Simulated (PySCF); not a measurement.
# How the numerical set-up moves the result for AtF

Aim: see how much the energy and properties of AtF depend on the numerical set-up.

Method: each script names its method and basis; program: PySCF 2.14.0.

5 further runs of the same task are left out: 1 for a known fault of the program, 4 that didn't finish.

## (1) The starting structure

AtF: 2 atoms, charge 0, spin multiplicity 1.

Bond lengths: At1–F2 1.938 Å.

## (2) The run that the others are compared with

input.py reads:

```python
from pyscf import gto, dft

mol = gto.M(
    atom='At 0 0 0; F 0 0 1.938',
    basis='sbkjc',
    ecp={'At': 'sbkjc', 'F': 'sbkjc'},
    charge=0,
    spin=0,
    verbose=4,
)
mf = dft.RKS(mol, xc='camb3lyp')
mf.kernel()
mf.dip_moment()
print('orbital energies (hartree):', mf.mo_energy[..., max(0, mol.nelec[1]-3):mol.nelec[0]+3].round(4))
```

Command:

```bash
python input.py
```

The log of this run is left out.

It gives: E(SCF) = -35.210319 Eh, 8 cycles, μ = 3.19 D.

The bond length is a typed value, not an optimised one.

## (3) Def2-tzvpp

Run 1 changes basis set: sbkjc → def2-tzvpp. The core potential changes with it: totals don't compare.

input.py, as its differences from that of step 2:

```diff
@@ -4,4 +4,4 @@
     atom='At 0 0 0; F 0 0 1.938',
-    basis='sbkjc',
-    ecp={'At': 'sbkjc', 'F': 'sbkjc'},
+    basis='def2-tzvpp',
+    ecp={'At': 'def2-tzvpp'},
     charge=0,
```

Command:

```bash
python input.py
```

Standard output (excerpt; [...] marks lines left out):

```text
[lines on the frontier levels of each cycle are left out]
PySCF version 2.14.0

[INPUT] verbose = 4
[INPUT] num. atoms = 2
[INPUT] num. electrons = 34
[INPUT] charge = 0
[INPUT] spin (= nelec alpha-beta = 2S) = 0
[INPUT] symmetry False subgroup None
[INPUT] Mole.unit = angstrom
[INPUT] Symbol           X                Y                Z      unit          X                Y                Z       unit  Magmom
[INPUT]  1 At     0.000000000000   0.000000000000   0.000000000000 AA    0.000000000000   0.000000000000   0.000000000000 Bohr   0.0
[INPUT]  2 F      0.000000000000   0.000000000000   1.938000000000 AA    0.000000000000   0.000000000000   3.662289229407 Bohr   0.0

nuclear repulsion = 61.4369826919505
number of shells = 27
number of NR pGTOs = 141
number of NR cGTOs = 81
basis = def2-tzvpp
ecp = {'At': 'def2-tzvpp'}

******** <class 'pyscf.dft.rks.RKS'> ********
method = RKS
initial guess = minao
damping factor = 0
level_shift factor = 0
DIIS = <class 'pyscf.scf.diis.CDIIS'>
diis_start_cycle = 1
diis_space = 8
diis_damp = 0
SCF conv_tol = 1e-09
SCF conv_tol_grad = None
SCF max_cycles = 50
direct_scf = True
direct_scf_tol = 1e-13
XC library pyscf.dft.libxc version 7.0.0
    S. Lehtola, C. Steigemann, M. J.T. Oliveira, and M. A.L. Marques.,  SoftwareX 7, 1–5 (2018)
XC functionals = camb3lyp
    T. Yanai, D. P. Tew, and N. C. Handy.,  Chem. Phys. Lett. 393, 51 (2004)
radial grids:
    Treutler-Ahlrichs [JCP 102, 346 (1995); DOI:10.1063/1.469408] (M4) radial grids

becke partition: Becke, JCP 88, 2547 (1988); DOI:10.1063/1.454033
pruning grids: <function nwchem_prune>
grids dens level: 3
symmetrized grids: False
atomic radii adjust function: <function treutler_atomic_radii_adjust>
small_rho_cutoff = 0
Set gradient conv threshold to 3.16228e-05
Initial guess from minao.
tot grids = 38272
init E= -325.145969256687
cycle= 1 E= -361.073416890038  delta_E= -35.9  |g|= 2.71  |ddm|= 12.1
cycle= 2 E= -361.459755910635  delta_E= -0.386  |g|= 2.44  |ddm|= 7.39
cycle= 3 E= -362.278318244275  delta_E= -0.819  |g|= 0.496  |ddm|= 2.68
cycle= 4 E= -362.301939948488  delta_E= -0.0236  |g|= 0.27  |ddm|= 0.388
cycle= 5 E= -362.312608127893  delta_E= -0.0107  |g|= 0.0198  |ddm|= 0.154
cycle= 6 E= -362.312670452254  delta_E= -6.23e-05  |g|= 0.00826  |ddm|= 0.0192
cycle= 7 E= -362.312683909427  delta_E= -1.35e-05  |g|= 0.00195  |ddm|= 0.00874
cycle= 8 E= -362.312684745589  delta_E= -8.36e-07  |g|= 0.000118  |ddm|= 0.00201
cycle= 9 E= -362.312684749742  delta_E= -4.15e-09  |g|= 2.58e-05  |ddm|= 0.000227
cycle= 10 E= -362.312684749875  delta_E= -1.33e-10  |g|= 4.29e-06  |ddm|= 4.03e-05
Extra cycle  E= -362.312684749877  delta_E= -1.59e-12  |g|= 3.75e-06  |ddm|= 5.53e-06
converged SCF energy = -362.312684749877
Dipole moment(X, Y, Z, Debye):  0.00000, -0.00000, -2.42810
orbital energies (hartree): [-0.505  -0.3269 -0.3269 -0.0782  0.1828  0.1828]
```

Wall time 8 s (1 thread, shared host).

This run: E(SCF) = -362.312685 Eh, 10 cycles, μ = 2.43 D.

## (4) Jorge-dzp-dkh (core potential off, X2C on)

Run 2 changes basis set: sbkjc → jorge-dzp-dkh; core potential: on → off; spin-free X2C: off → on. The core potential changes with it: totals don't compare.

input.py, as its differences from that of step 2:

```diff
@@ -4,4 +4,3 @@
     atom='At 0 0 0; F 0 0 1.938',
-    basis='sbkjc',
-    ecp={'At': 'sbkjc', 'F': 'sbkjc'},
+    basis='jorge-dzp-dkh',
     charge=0,
@@ -11,2 +10,3 @@
 mf = dft.RKS(mol, xc='camb3lyp')
+mf = mf.sfx2c1e()
 mf.kernel()
```

Command:

```bash
python input.py
```

Standard output:

```text
PySCF version 2.14.0

[INPUT] verbose = 4
[INPUT] num. atoms = 2
[INPUT] num. electrons = 94
[INPUT] charge = 0
[INPUT] spin (= nelec alpha-beta = 2S) = 0
[INPUT] symmetry False subgroup None
[INPUT] Mole.unit = angstrom
[INPUT] Symbol           X                Y                Z      unit          X                Y                Z       unit  Magmom
[INPUT]  1 At     0.000000000000   0.000000000000   0.000000000000 AA    0.000000000000   0.000000000000   0.000000000000 Bohr   0.0
[INPUT]  2 F      0.000000000000   0.000000000000   1.938000000000 AA    0.000000000000   0.000000000000   3.662289229407 Bohr   0.0

nuclear repulsion = 208.885741152632
number of shells = 28
number of NR pGTOs = 175
number of NR cGTOs = 78
basis = jorge-dzp-dkh
ecp = {}

******** <class 'pyscf.x2c.sfx2c1e.sfX2C1eRKS'> ********
method = sfX2C1eRKS
initial guess = minao
damping factor = 0
level_shift factor = 0
DIIS = <class 'pyscf.scf.diis.CDIIS'>
diis_start_cycle = 1
diis_space = 8
diis_damp = 0
SCF conv_tol = 1e-09
SCF conv_tol_grad = None
SCF max_cycles = 50
direct_scf = True
direct_scf_tol = 1e-13
XC library pyscf.dft.libxc version 7.0.0
    S. Lehtola, C. Steigemann, M. J.T. Oliveira, and M. A.L. Marques.,  SoftwareX 7, 1–5 (2018)
XC functionals = camb3lyp
    T. Yanai, D. P. Tew, and N. C. Handy.,  Chem. Phys. Lett. 393, 51 (2004)
radial grids:
    Treutler-Ahlrichs [JCP 102, 346 (1995); DOI:10.1063/1.469408] (M4) radial grids

becke partition: Becke, JCP 88, 2547 (1988); DOI:10.1063/1.454033
pruning grids: <function nwchem_prune>
grids dens level: 3
symmetrized grids: False
atomic radii adjust function: <function treutler_atomic_radii_adjust>
small_rho_cutoff = 0

******** <class 'pyscf.x2c.sfx2c1e.SpinFreeX2CHelper'> ********
approx = 1e
xuncontract = 1
Set gradient conv threshold to 3.16228e-05
Initial guess from minao.
tot grids = 38272
init E= -22958.9968098824
  HOMO = -0.38959126164986  LUMO = -0.255871743830323  gap/eV = 3.63869
cycle= 1 E= -22963.7670929269  delta_E= -4.77  |g|= 0.761  |ddm|= 2.45
  HOMO = -0.284363634121495  LUMO = -0.0273721070073343  gap/eV = 6.99310
cycle= 2 E= -22963.7395098405  delta_E= 0.0276  |g|= 0.656  |ddm|= 0.93
  HOMO = -0.323405174212187  LUMO = -0.0768471277234726  gap/eV = 6.70919
cycle= 3 E= -22963.8001476947  delta_E= -0.0606  |g|= 0.246  |ddm|= 0.627
  HOMO = -0.329248254649321  LUMO = -0.0696019749134393  gap/eV = 7.06534
cycle= 4 E= -22963.8100883744  delta_E= -0.00994  |g|= 0.0327  |ddm|= 0.216
  HOMO = -0.327587782503856  LUMO = -0.0678763698285589  gap/eV = 7.06711
cycle= 5 E= -22963.8101822644  delta_E= -9.39e-05  |g|= 0.00415  |ddm|= 0.0306
  HOMO = -0.327546444887197  LUMO = -0.0676966980724734  gap/eV = 7.07087
cycle= 6 E= -22963.8101841904  delta_E= -1.93e-06  |g|= 0.00121  |ddm|= 0.0046
  HOMO = -0.327594580698403  LUMO = -0.0676932884612977  gap/eV = 7.07227
cycle= 7 E= -22963.8101843419  delta_E= -1.52e-07  |g|= 0.000112  |ddm|= 0.000987
  HOMO = -0.327584301189063  LUMO = -0.0676836733324704  gap/eV = 7.07226
cycle= 8 E= -22963.8101843443  delta_E= -2.45e-09  |g|= 1.61e-05  |ddm|= 0.000194
  HOMO = -0.327587383459977  LUMO = -0.067687906501531  gap/eV = 7.07222
cycle= 9 E= -22963.8101843444  delta_E= -7.28e-11  |g|= 2.74e-06  |ddm|= 3.43e-05
  HOMO = -0.327587185140492  LUMO = -0.0676874892146593  gap/eV = 7.07223
Extra cycle  E= -22963.8101843444  delta_E= 2.55e-11  |g|= 3.41e-06  |ddm|= 5.92e-06
converged SCF energy = -22963.8101843444
Dipole moment(X, Y, Z, Debye):  0.00000,  0.00000, -2.89484
orbital energies (hartree): [-0.4894 -0.3276 -0.3276 -0.0677  0.2694  0.3393]
```

Wall time 13 s (1 thread, shared host).

Outcome: E(SCF) = -22963.810184 Eh, 9 cycles, μ = 2.89 D.

## (5) Side by side

| run | E(SCF) (hartree) | from base (eV) | cycles | gap (eV) | SCF dipole (D) | functions |
| --- | --- | --- | --- | --- | --- | --- |
| base | -35.210319 | 0 | 8 | 6.83 | 3.19 | 16 |
| def2-tzvpp | -362.312685 | not comparable | 10 | 6.77 | 2.43 | 81 |
| jorge-dzp-dkh (core potential off, X2C on) | -22963.810184 | not comparable | 9 | 7.07 | 2.89 | 78 |

Wall time on 1 thread, shared host, start-up included: base 1.2 s; def2-tzvpp 8 s; jorge-dzp-dkh (core potential off, X2C on) 13 s.

What this shows: The dearest run is “jorge-dzp-dkh (core potential off, X2C on)”, at 13 s against 1.2 s.
